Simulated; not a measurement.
# GaSi (quartet): PBE, BLYP, r2SCAN, B97M-V, PBE0, B3LYP over vertical spin and charge gaps, def2-QZVPP

How well do these functionals follow the top wave-function level for GaSi (quartet) over vertical spin and charge gaps?

Method: def2-QZVPP, all electrons in the functionals; program: unnamed code, Gaussian basis.

The runs, in order: PBE, BLYP, r2SCAN, B97M-V, PBE0, B3LYP, at charge 0, quartet; charge 0, doublet; charge 0, sextet; charge 1, triplet; charge 1, quintet.

10 further runs of the same task are left out: 10 set aside as unsound or not needed.

**1. The system**

The geometry is a PBE0/def2-TZVP stationary point (not a proven minimum). No spin-orbit coupling is included. The filled d shell of Ga may be among the frozen orbitals whatever the setting's name suggests; the logs give the count.

2 atoms, charge 0, spin multiplicity 4.

Atoms are counted from 1 here; the program's logs count them from 0.

Bond lengths: Si1–Ga2 2.418 Å.

No dispersion term is added; B97M-V holds VV10 nonlocal correlation. B3LYP takes the VWN-RPA correlation.

The geometry shown and the zero of energy belong to the point charge 0, quartet. The yardstick, RCCSD(T), and other wave-function levels (R restricted, U unrestricted, valence and pair active spaces) come from earlier runs.

**2. PBE, charge 0, quartet**

The input, in.yaml:

```yaml
crystal:
  periodic: [false, false, false]
  atoms:
    - {symbol: Si, position_ang: [0.000000, 0.000000, 0.000000]}
    - {symbol: Ga, position_ang: [0.000000, 0.000000, 2.418100]}
basis:
  gaussian: {orbitals: "def2-QZVPP.json"}
magnetization: {spin_polarized: true, initial_magnetization: 3}
hamiltonian: {xc: {name: PBE}}
output: {orbitals: {seedname: orbitals}}
```

On the command line:

```console
$ dft run in.yaml --threads 1 --pin off --events-out ev --progress --plain --max-ram 2393MiB
```

The log of the run, shortened:

```text
Functional definition: PBE
  name "PBE"
  cite "Perdew, Burke & Ernzerhof, Phys. Rev. Lett. 77, 3865 (1996) doi:10.1103/PhysRevLett.77.3865"
  parent pbe
[...]
862 factors; their error is unknown
[...]
mean field -60243.10772921 eV, -2213.8933748036 hartree, gradient 2.3e-5 eV, S^2 3.751674; 0 other end points of the search recorded, 0 dependent functions left out
reference -60243.10776578 eV, -2213.8933761472 hartree; 24, 21 occupied and 135, 138 virtual orbitals, 862 factors
Total energy: -60243.10776578 eV, -2213.8933761472 hartree
```

It took 4.1 s on 1 thread of Arm Neoverse V1, shared host.

From the report: ⟨S²⟩ of the determinant 3.752 (pure quartet: 3.75).

**3. PBE, charge 0, doublet**

in.yaml, as its differences from that of step 2:

```diff
@@ -7,3 +7,3 @@
   gaussian: {orbitals: "def2-QZVPP.json"}
-magnetization: {spin_polarized: true, initial_magnetization: 3}
+magnetization: {spin_polarized: true, initial_magnetization: 1}
 hamiltonian: {xc: {name: PBE}}
```

The command is unchanged.

The log of the run, shortened:

```text
Functional definition: PBE
  name "PBE"
  cite "Perdew, Burke & Ernzerhof, Phys. Rev. Lett. 77, 3865 (1996) doi:10.1103/PhysRevLett.77.3865"
  parent pbe
[...]
862 factors; their error is unknown
[...]
mean field -60242.77776748 eV, -2213.8812489334 hartree, gradient 2.9e-6 eV, S^2 1.767424; 13 other end points of the search recorded, 0 dependent functions left out
reference -60242.77780102 eV, -2213.8812501661 hartree; 23, 22 occupied and 136, 137 virtual orbitals, 862 factors
Total energy: -60242.77780102 eV, -2213.8812501661 hartree
```

Wall time 40 s (1 thread of Arm Neoverse V1, shared host); peak memory 0.36 GiB.

From the report: ⟨S²⟩ of the determinant 1.767 (pure doublet: 0.75). The determinant is far from a pure spin state, so its energy mixes those of several spin states (harmless only where they are near-degenerate, as at dissociation).

From charge 0, quartet: +7.6 kcal/mol.

**4. PBE, charge 0, sextet**

in.yaml, as its differences from that of step 3:

```diff
@@ -7,3 +7,3 @@
   gaussian: {orbitals: "def2-QZVPP.json"}
-magnetization: {spin_polarized: true, initial_magnetization: 1}
+magnetization: {spin_polarized: true, initial_magnetization: 5}
 hamiltonian: {xc: {name: PBE}}
```

Launched as before.

The log of the run, shortened:

```text
Functional definition: PBE
  name "PBE"
  cite "Perdew, Burke & Ernzerhof, Phys. Rev. Lett. 77, 3865 (1996) doi:10.1103/PhysRevLett.77.3865"
  parent pbe
[...]
862 factors; their error is unknown
[...]
mean field -60238.44233545 eV, -2213.7219247452 hartree, gradient 3.0e-5 eV, S^2 8.751800; 1 other end points of the search recorded, 0 dependent functions left out
reference -60238.44237258 eV, -2213.7219261096 hartree; 25, 20 occupied and 134, 139 virtual orbitals, 862 factors
Total energy: -60238.44237258 eV, -2213.7219261096 hartree
```

It took 6 s on 1 thread of Arm Neoverse V1, shared host; peak memory 0.27 GiB.

From the report: ⟨S²⟩ of the determinant 8.752 (pure sextet: 8.75).

From charge 0, quartet: +107.6 kcal/mol.

**5. PBE, charge 1, triplet**

in.yaml, as its differences from that of step 4:

```diff
@@ -7,3 +7,4 @@
   gaussian: {orbitals: "def2-QZVPP.json"}
-magnetization: {spin_polarized: true, initial_magnetization: 5}
+total_charge: 1
+magnetization: {spin_polarized: true, initial_magnetization: 2}
 hamiltonian: {xc: {name: PBE}}
```

Launched as before.

The log of the run, shortened:

```text
Functional definition: PBE
  name "PBE"
  cite "Perdew, Burke & Ernzerhof, Phys. Rev. Lett. 77, 3865 (1996) doi:10.1103/PhysRevLett.77.3865"
  parent pbe
[...]
862 factors; their error is unknown
[...]
mean field -60235.34072171 eV, -2213.6079425423 hartree, gradient 4.6e-6 eV, S^2 2.006093; 9 other end points of the search recorded, 0 dependent functions left out
reference -60235.34076616 eV, -2213.6079441759 hartree; 23, 21 occupied and 136, 138 virtual orbitals, 862 factors
Total energy: -60235.34076616 eV, -2213.6079441759 hartree
```

Run time: 25 s. Hardware: 1 thread of Arm Neoverse V1, shared host; peak memory 0.32 GiB.

From the report: ⟨S²⟩ of the determinant 2.006 (pure triplet: 2.00).

From charge 0, quartet: +179.1 kcal/mol.

**6. PBE, charge 1, quintet**

in.yaml, as its differences from that of step 5:

```diff
@@ -8,3 +8,3 @@
 total_charge: 1
-magnetization: {spin_polarized: true, initial_magnetization: 2}
+magnetization: {spin_polarized: true, initial_magnetization: 4}
 hamiltonian: {xc: {name: PBE}}
```

Launched as before.

The log of the run, shortened:

```text
Functional definition: PBE
  name "PBE"
  cite "Perdew, Burke & Ernzerhof, Phys. Rev. Lett. 77, 3865 (1996) doi:10.1103/PhysRevLett.77.3865"
  parent pbe
[...]
862 factors; their error is unknown
[...]
mean field -60232.74469127 eV, -2213.5125401833 hartree, gradient 5.1e-5 eV, S^2 6.001425; 0 other end points of the search recorded, 0 dependent functions left out
reference -60232.74473906 eV, -2213.5125419398 hartree; 24, 20 occupied and 135, 139 virtual orbitals, 862 factors
Total energy: -60232.74473906 eV, -2213.5125419398 hartree
```

Run time: 4.8 s. Hardware: 1 thread of Arm Neoverse V1, shared host; peak memory 0.28 GiB.

From the report: ⟨S²⟩ of the determinant 6.001 (pure quintet: 6.00).

From charge 0, quartet: +239.0 kcal/mol.

**7. BLYP, charge 0, quartet**

The input, in.yaml:

```yaml
crystal:
  periodic: [false, false, false]
  atoms:
    - {symbol: Si, position_ang: [0.000000, 0.000000, 0.000000]}
    - {symbol: Ga, position_ang: [0.000000, 0.000000, 2.418100]}
basis:
  gaussian: {orbitals: "def2-QZVPP.json"}
magnetization: {spin_polarized: true, initial_magnetization: 3}
hamiltonian: {xc: {name: BLYP}}
```

Same command.

The log of the run, shortened:

```text
Functional definition: BLYP
  name "BLYP"
  cite "Becke, Phys. Rev. A 38, 3098 (1988) doi:10.1103/PhysRevA.38.3098"
  cite "Lee, Yang & Parr, Phys. Rev. B 37, 785 (1988) doi:10.1103/PhysRevB.37.785"
[...]
862 factors; their error is unknown
[...]
mean field -60257.17086644 eV, -2214.4101855644 hartree, gradient 2.5e-5 eV, S^2 3.751343; 0 other end points of the search recorded, 0 dependent functions left out
reference -60257.17110169 eV, -2214.4101942097 hartree; 24, 21 occupied and 135, 138 virtual orbitals, 862 factors
Total energy: -60257.17110169 eV, -2214.4101942097 hartree
```

Run time: 4 s. Hardware: 1 thread of Arm Neoverse V1, shared host.

From the report: ⟨S²⟩ of the determinant 3.751 (pure quartet: 3.75).

**8. BLYP, charge 0, doublet**

in.yaml, as its differences from that of step 7:

```diff
@@ -7,3 +7,3 @@
   gaussian: {orbitals: "def2-QZVPP.json"}
-magnetization: {spin_polarized: true, initial_magnetization: 3}
+magnetization: {spin_polarized: true, initial_magnetization: 1}
 hamiltonian: {xc: {name: BLYP}}
```

Same command.

The log of the run, shortened:

```text
Functional definition: BLYP
  name "BLYP"
  cite "Becke, Phys. Rev. A 38, 3098 (1988) doi:10.1103/PhysRevA.38.3098"
  cite "Lee, Yang & Parr, Phys. Rev. B 37, 785 (1988) doi:10.1103/PhysRevB.37.785"
[...]
862 factors; their error is unknown
[...]
mean field -60256.91207476 eV, -2214.4006751453 hartree, gradient 5.0e-6 eV, S^2 1.762017; 14 other end points of the search recorded, 0 dependent functions left out
reference -60256.91230740 eV, -2214.4006836947 hartree; 23, 22 occupied and 136, 137 virtual orbitals, 862 factors
Total energy: -60256.91230740 eV, -2214.4006836947 hartree
```

It took 50 s on 1 thread of Arm Neoverse V1, shared host; peak memory 0.36 GiB.

From the report: ⟨S²⟩ of the determinant 1.762 (pure doublet: 0.75). The determinant is far from a pure spin state, so its energy mixes those of several spin states (harmless only where they are near-degenerate, as at dissociation).

From charge 0, quartet: +6.0 kcal/mol.

**9. BLYP, charge 0, sextet**

in.yaml, as its differences from that of step 8:

```diff
@@ -7,3 +7,3 @@
   gaussian: {orbitals: "def2-QZVPP.json"}
-magnetization: {spin_polarized: true, initial_magnetization: 1}
+magnetization: {spin_polarized: true, initial_magnetization: 5}
 hamiltonian: {xc: {name: BLYP}}
```

Same command.

The log of the run, shortened:

```text
Functional definition: BLYP
  name "BLYP"
  cite "Becke, Phys. Rev. A 38, 3098 (1988) doi:10.1103/PhysRevA.38.3098"
  cite "Lee, Yang & Parr, Phys. Rev. B 37, 785 (1988) doi:10.1103/PhysRevB.37.785"
[...]
862 factors; their error is unknown
[...]
mean field -60252.10506371 eV, -2214.2240207476 hartree, gradient 3.0e-5 eV, S^2 8.751348; 1 other end points of the search recorded, 0 dependent functions left out
reference -60252.10529778 eV, -2214.2240293497 hartree; 25, 20 occupied and 134, 139 virtual orbitals, 862 factors
Total energy: -60252.10529778 eV, -2214.2240293497 hartree
```

Wall time 6.5 s (1 thread of Arm Neoverse V1, shared host); peak memory 0.27 GiB.

From the report: ⟨S²⟩ of the determinant 8.751 (pure sextet: 8.75).

From charge 0, quartet: +116.8 kcal/mol.

**10. BLYP, charge 1, triplet**

in.yaml, as its differences from that of step 9:

```diff
@@ -7,3 +7,4 @@
   gaussian: {orbitals: "def2-QZVPP.json"}
-magnetization: {spin_polarized: true, initial_magnetization: 5}
+total_charge: 1
+magnetization: {spin_polarized: true, initial_magnetization: 2}
 hamiltonian: {xc: {name: BLYP}}
```

The command is unchanged.

The log of the run, shortened:

```text
Functional definition: BLYP
  name "BLYP"
  cite "Becke, Phys. Rev. A 38, 3098 (1988) doi:10.1103/PhysRevA.38.3098"
  cite "Lee, Yang & Parr, Phys. Rev. B 37, 785 (1988) doi:10.1103/PhysRevB.37.785"
[...]
862 factors; their error is unknown
[...]
mean field -60249.65785124 eV, -2214.1340873480 hartree, gradient 2.1e-6 eV, S^2 2.004121; 9 other end points of the search recorded, 0 dependent functions left out
reference -60249.65811631 eV, -2214.1340970893 hartree; 23, 21 occupied and 136, 138 virtual orbitals, 862 factors
Total energy: -60249.65811631 eV, -2214.1340970893 hartree
```

It took 26 s on 1 thread of Arm Neoverse V1, shared host; peak memory 0.33 GiB.

From the report: ⟨S²⟩ of the determinant 2.004 (pure triplet: 2.00).

From charge 0, quartet: +173.3 kcal/mol.

**11. BLYP, charge 1, quintet**

in.yaml, as its differences from that of step 10:

```diff
@@ -8,3 +8,3 @@
 total_charge: 1
-magnetization: {spin_polarized: true, initial_magnetization: 2}
+magnetization: {spin_polarized: true, initial_magnetization: 4}
 hamiltonian: {xc: {name: BLYP}}
```

Launched as before.

The log of the run, shortened:

```text
Functional definition: BLYP
  name "BLYP"
  cite "Becke, Phys. Rev. A 38, 3098 (1988) doi:10.1103/PhysRevA.38.3098"
  cite "Lee, Yang & Parr, Phys. Rev. B 37, 785 (1988) doi:10.1103/PhysRevB.37.785"
[...]
862 factors; their error is unknown
[...]
mean field -60246.68717380 eV, -2214.0249169657 hartree, gradient 4.6e-5 eV, S^2 6.001051; 0 other end points of the search recorded, 0 dependent functions left out
reference -60246.68744058 eV, -2214.0249267699 hartree; 24, 20 occupied and 135, 139 virtual orbitals, 862 factors
Total energy: -60246.68744058 eV, -2214.0249267699 hartree
```

Wall time 4.4 s (1 thread of Arm Neoverse V1, shared host).

From the report: ⟨S²⟩ of the determinant 6.001 (pure quintet: 6.00).

From charge 0, quartet: +241.8 kcal/mol.

**12. r2SCAN, charge 0, quartet**

The input, in.yaml:

```yaml
crystal:
  periodic: [false, false, false]
  atoms:
    - {symbol: Si, position_ang: [0.000000, 0.000000, 0.000000]}
    - {symbol: Ga, position_ang: [0.000000, 0.000000, 2.418100]}
basis:
  gaussian: {orbitals: "def2-QZVPP.json"}
magnetization: {spin_polarized: true, initial_magnetization: 3}
hamiltonian: {xc: {name: r2SCAN}}
```

Launched as before.

The log of the run, shortened:

```text
Functional definition: r2SCAN
  name "r2SCAN"
  cite "Furness, Kaplan, Ning, Perdew & Sun, J. Phys. Chem. Lett. 11, 8208 (2020) doi:10.1021/acs.jpclett.0c02405"
  cite "Furness, Kaplan, Ning, Perdew & Sun, J. Phys. Chem. Lett. 11, 9248 (2020) doi:10.1021/acs.jpclett.0c03077"
  parent r2scan
[...]
862 factors; their error is unknown
[...]
mean field -60253.68423067 eV, -2214.2820540630 hartree, gradient 1.5e-5 eV, S^2 3.753654; 0 other end points of the search recorded, 0 dependent functions left out
reference -60253.68424882 eV, -2214.2820547302 hartree; 24, 21 occupied and 135, 138 virtual orbitals, 862 factors
Total energy: -60253.68424882 eV, -2214.2820547302 hartree
```

Run time: 12 s. Hardware: 1 thread of Arm Neoverse V1, shared host; peak memory 0.31 GiB.

From the report: ⟨S²⟩ of the determinant 3.754 (pure quartet: 3.75).

**13. r2SCAN, charge 0, doublet**

in.yaml, as its differences from that of step 12:

```diff
@@ -7,3 +7,3 @@
   gaussian: {orbitals: "def2-QZVPP.json"}
-magnetization: {spin_polarized: true, initial_magnetization: 3}
+magnetization: {spin_polarized: true, initial_magnetization: 1}
 hamiltonian: {xc: {name: r2SCAN}}
```

The command is unchanged.

The log of the run, shortened:

```text
Functional definition: r2SCAN
  name "r2SCAN"
  cite "Furness, Kaplan, Ning, Perdew & Sun, J. Phys. Chem. Lett. 11, 8208 (2020) doi:10.1021/acs.jpclett.0c02405"
  cite "Furness, Kaplan, Ning, Perdew & Sun, J. Phys. Chem. Lett. 11, 9248 (2020) doi:10.1021/acs.jpclett.0c03077"
  parent r2scan
[...]
862 factors; their error is unknown
[...]
mean field -60253.44973297 eV, -2214.2734364316 hartree, gradient 1.5e-6 eV, S^2 1.793185; 12 other end points of the search recorded, 0 dependent functions left out
reference -60253.44975169 eV, -2214.2734371194 hartree; 23, 22 occupied and 136, 137 virtual orbitals, 862 factors
Total energy: -60253.44975169 eV, -2214.2734371194 hartree
```

Run time: 2.4 min. Hardware: 1 thread of Arm Neoverse V1, shared host; peak memory 0.41 GiB.

From the report: ⟨S²⟩ of the determinant 1.793 (pure doublet: 0.75). The determinant is far from a pure spin state, so its energy mixes those of several spin states (harmless only where they are near-degenerate, as at dissociation).

From charge 0, quartet: +5.4 kcal/mol.

**14. r2SCAN, charge 0, sextet**

in.yaml, as its differences from that of step 13:

```diff
@@ -7,3 +7,3 @@
   gaussian: {orbitals: "def2-QZVPP.json"}
-magnetization: {spin_polarized: true, initial_magnetization: 1}
+magnetization: {spin_polarized: true, initial_magnetization: 5}
 hamiltonian: {xc: {name: r2SCAN}}
```

Launched as before.

The log of the run, shortened:

```text
Functional definition: r2SCAN
  name "r2SCAN"
  cite "Furness, Kaplan, Ning, Perdew & Sun, J. Phys. Chem. Lett. 11, 8208 (2020) doi:10.1021/acs.jpclett.0c02405"
  cite "Furness, Kaplan, Ning, Perdew & Sun, J. Phys. Chem. Lett. 11, 9248 (2020) doi:10.1021/acs.jpclett.0c03077"
  parent r2scan
[...]
862 factors; their error is unknown
[...]
mean field -60249.46346263 eV, -2214.1269436986 hartree, gradient 6.6e-5 eV, S^2 8.753633; 1 other end points of the search recorded, 0 dependent functions left out
reference -60249.46348077 eV, -2214.1269443653 hartree; 25, 20 occupied and 134, 139 virtual orbitals, 862 factors
Total energy: -60249.46348077 eV, -2214.1269443653 hartree
```

Run time: 16 s. Hardware: 1 thread of Arm Neoverse V1, shared host; peak memory 0.31 GiB.

From the report: ⟨S²⟩ of the determinant 8.754 (pure sextet: 8.75).

From charge 0, quartet: +97.3 kcal/mol.

**15. r2SCAN, charge 1, triplet**

in.yaml, as its differences from that of step 14:

```diff
@@ -7,3 +7,4 @@
   gaussian: {orbitals: "def2-QZVPP.json"}
-magnetization: {spin_polarized: true, initial_magnetization: 5}
+total_charge: 1
+magnetization: {spin_polarized: true, initial_magnetization: 2}
 hamiltonian: {xc: {name: r2SCAN}}
```

The command is unchanged.

The log of the run, shortened:

```text
Functional definition: r2SCAN
  name "r2SCAN"
  cite "Furness, Kaplan, Ning, Perdew & Sun, J. Phys. Chem. Lett. 11, 8208 (2020) doi:10.1021/acs.jpclett.0c02405"
  cite "Furness, Kaplan, Ning, Perdew & Sun, J. Phys. Chem. Lett. 11, 9248 (2020) doi:10.1021/acs.jpclett.0c03077"
  parent r2scan
[...]
862 factors; their error is unknown
[...]
mean field -60245.78623192 eV, -2213.9918079625 hartree, gradient 2.0e-6 eV, S^2 2.019565; 11 other end points of the search recorded, 0 dependent functions left out
reference -60245.78625069 eV, -2213.9918086522 hartree; 23, 21 occupied and 136, 138 virtual orbitals, 862 factors
Total energy: -60245.78625069 eV, -2213.9918086522 hartree
```

It took 66 s on 1 thread of Arm Neoverse V1, shared host; peak memory 0.36 GiB.

From the report: ⟨S²⟩ of the determinant 2.020 (pure triplet: 2.00).

From charge 0, quartet: +182.1 kcal/mol.

**16. r2SCAN, charge 1, quintet**

in.yaml, as its differences from that of step 15:

```diff
@@ -8,3 +8,3 @@
 total_charge: 1
-magnetization: {spin_polarized: true, initial_magnetization: 2}
+magnetization: {spin_polarized: true, initial_magnetization: 4}
 hamiltonian: {xc: {name: r2SCAN}}
```

The command is unchanged.

The log of the run, shortened:

```text
Functional definition: r2SCAN
  name "r2SCAN"
  cite "Furness, Kaplan, Ning, Perdew & Sun, J. Phys. Chem. Lett. 11, 8208 (2020) doi:10.1021/acs.jpclett.0c02405"
  cite "Furness, Kaplan, Ning, Perdew & Sun, J. Phys. Chem. Lett. 11, 9248 (2020) doi:10.1021/acs.jpclett.0c03077"
  parent r2scan
[...]
862 factors; their error is unknown
[...]
mean field -60243.62471245 eV, -2213.9123735872 hartree, gradient 3.3e-5 eV, S^2 6.003650; 0 other end points of the search recorded, 0 dependent functions left out
reference -60243.62473240 eV, -2213.9123743203 hartree; 24, 20 occupied and 135, 139 virtual orbitals, 862 factors
Total energy: -60243.62473240 eV, -2213.9123743203 hartree
```

Wall time 11 s (1 thread of Arm Neoverse V1, shared host).

From the report: ⟨S²⟩ of the determinant 6.004 (pure quintet: 6.00).

From charge 0, quartet: +232.0 kcal/mol.

**17. B97M-V, charge 0, quartet**

The input, in.yaml:

```yaml
crystal:
  periodic: [false, false, false]
  atoms:
    - {symbol: Si, position_ang: [0.000000, 0.000000, 0.000000]}
    - {symbol: Ga, position_ang: [0.000000, 0.000000, 2.418100]}
basis:
  gaussian: {orbitals: "def2-QZVPP.json"}
magnetization: {spin_polarized: true, initial_magnetization: 3}
hamiltonian: {xc: {name: B97M-V}}
```

Launched as before.

The log of the run, shortened:

```text
Functional definition: B97M-V
  name "B97M-V"
  cite "Mardirossian & Head-Gordon, J. Chem. Phys. 142, 074111 (2015) doi:10.1063/1.4907719"
  cite "Becke, J. Chem. Phys. 107, 8554 (1997) doi:10.1063/1.475007"
  cite "Vydrov & Van Voorhis, J. Chem. Phys. 133, 244103 (2010) doi:10.1063/1.3521275"
  # Of w^i u^j: cxij and so on, Table III.
[...]
  gx(w, u) = cx00 + cx01*u + cx02*u^2 + (cx10 + cx11*u)*w
[...]
  gos(w, u) = cos00 + cos01*u + cos03*u^3 + cos10*w + cos32*w^3*u^2
[...]
      + integral(e_c_pw_mod_opposite_spin*gos(b97_w_opposite, b97_u_opposite)) + vv10(b, c)
862 factors; their error is unknown
[...]
mean field -60242.48512718 eV, -2213.8704946010 hartree, gradient 7.5e-5 eV, S^2 3.754076; 0 other end points of the search recorded, 0 dependent functions left out
reference -60242.48517947 eV, -2213.8704965225 hartree; 24, 21 occupied and 135, 138 virtual orbitals, 862 factors
Total energy: -60242.48517947 eV, -2213.8704965225 hartree
```

It took 14 s on 1 thread of Arm Neoverse V1, shared host; peak memory 0.28 GiB.

From the report: ⟨S²⟩ of the determinant 3.754 (pure quartet: 3.75).

**18. B97M-V, charge 0, doublet**

in.yaml, as its differences from that of step 17:

```diff
@@ -7,3 +7,3 @@
   gaussian: {orbitals: "def2-QZVPP.json"}
-magnetization: {spin_polarized: true, initial_magnetization: 3}
+magnetization: {spin_polarized: true, initial_magnetization: 1}
 hamiltonian: {xc: {name: B97M-V}}
```

Launched as before.

The log of the run, shortened:

```text
Functional definition: B97M-V
  name "B97M-V"
  cite "Mardirossian & Head-Gordon, J. Chem. Phys. 142, 074111 (2015) doi:10.1063/1.4907719"
  cite "Becke, J. Chem. Phys. 107, 8554 (1997) doi:10.1063/1.475007"
  cite "Vydrov & Van Voorhis, J. Chem. Phys. 133, 244103 (2010) doi:10.1063/1.3521275"
  # Of w^i u^j: cxij and so on, Table III.
[...]
  gx(w, u) = cx00 + cx01*u + cx02*u^2 + (cx10 + cx11*u)*w
[...]
  gos(w, u) = cos00 + cos01*u + cos03*u^3 + cos10*w + cos32*w^3*u^2
[...]
      + integral(e_c_pw_mod_opposite_spin*gos(b97_w_opposite, b97_u_opposite)) + vv10(b, c)
862 factors; their error is unknown
[...]
mean field -60242.12706794 eV, -2213.8573361665 hartree, gradient 1.6e-6 eV, S^2 1.765718; 11 other end points of the search recorded, 0 dependent functions left out
reference -60242.12711683 eV, -2213.8573379630 hartree; 23, 22 occupied and 136, 137 virtual orbitals, 862 factors
Total energy: -60242.12711683 eV, -2213.8573379630 hartree
```

Wall time 2.6 min (1 thread of Arm Neoverse V1, shared host); peak memory 0.48 GiB.

From the report: ⟨S²⟩ of the determinant 1.766 (pure doublet: 0.75). The determinant is far from a pure spin state, so its energy mixes those of several spin states (harmless only where they are near-degenerate, as at dissociation).

From charge 0, quartet: +8.3 kcal/mol.

(Part 1 of 2 ends here.)
